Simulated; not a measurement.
# SiC: the cost of one run

Computed with an electronic-structure code (DFT PBE, scalar-relativistic, plane waves, PAW, unless a step's input says otherwise).

The COD entry's cell or inner coordinates are ideal or old and differ from later refinements, so a difference from it is no clean test against experiment.

**1. The starting structure**

The structure is cubic, space group F-43m (No. 216). Conventional cell: a = 4.348 Å, b = 4.348 Å, c = 4.348 Å, α = 90.00°, β = 90.00°, γ = 90.00°. Si (site symmetry -43m) has 4 C at 1.88 Å as nearest neighbours. C (site symmetry -43m) is surrounded by 4 Si at 1.88 Å.

Coordinates:

```xyz
2
Lattice="0.0000 2.1740 2.1740 2.1740 0.0000 2.1740 2.1740 2.1740 0.0000" Properties=species:S:1:pos:R:3 pbc="T T T"
Si    0.0000    0.0000    0.0000
C     3.2610    3.2610    3.2610
```

The structure comes from the Crystallography Open Database.

**6. Setting up the map**

The energy is mapped over two normal modes frozen in (zone-centre modes of the cell shown, which folds in the wave vector (0, 1/2, 1/2) of the primitive cell).

The axes are (1) amplitude of mode 4 (360 cm⁻¹), largest displacement: 7 values from −0.061 Å; (2) amplitude of mode 12 (804 cm⁻¹), largest displacement: 7 values from −0.102 Å.

Nothing else is relaxed (the cell and all other modes fixed). Energies count from the relaxed high-symmetry cell. Points are written as (first, second).

The patterns, per unit of each coordinate (Å):

```tsv
atom	x1	y1	z1	x2	y2	z2
Si1	0.000	0.000	1.000	0.000	0.000	0.000
Si2	0.000	0.000	-1.000	0.000	0.000	0.000
C3	0.000	0.657	0.000	1.000	0.000	0.000
C4	0.000	-0.657	0.000	-1.000	0.000	0.000
```

(The set-up runs are not shown.)

**7. Point (−0.020 Å, −0.034 Å)**

The input, input.yaml:

```yaml
crystal:
  lattice:
    - [0.0, -2.1898271435, -2.1898271435]
    - [0.0, 2.1898271435, -2.1898271435]
    - [4.3796542871, 0.0, 0.0]
  atoms:
    - { symbol: Si, position: [0.504635069, 0.504635069, 0.5] }
    - { symbol: Si, position: [-0.004635069, -0.004635069, 0.0] }
    - { symbol: C, position: [1.003046534, 0.496953466, 0.2422368302] }
    - { symbol: C, position: [0.496953466, 0.003046534, 0.7577631698] }
basis:
  ecutwfc: 520.0
kpoints:
  mp_grid: { grid: [10, 10, 6] }
hamiltonian:
  xc: pbe
  pseudopotentials: { kind: paw, paw: { folder: soft_1 } }
scf:
  occupations: { method: gaussian, width: 0.05 }
output:
  forces: true
  stress: true
  eigenvalues: true
```

Launch:

```console
$ dft run input.yaml --threads 1 --pin off --max-ram 2048MiB --backend cpu --events-out ev --progress --plain --runs-dir out
```

What time and memory should one allow on 1 thread of Arm Neoverse N1, shared host?

About 27 s, with a peak of 0.4 GiB.
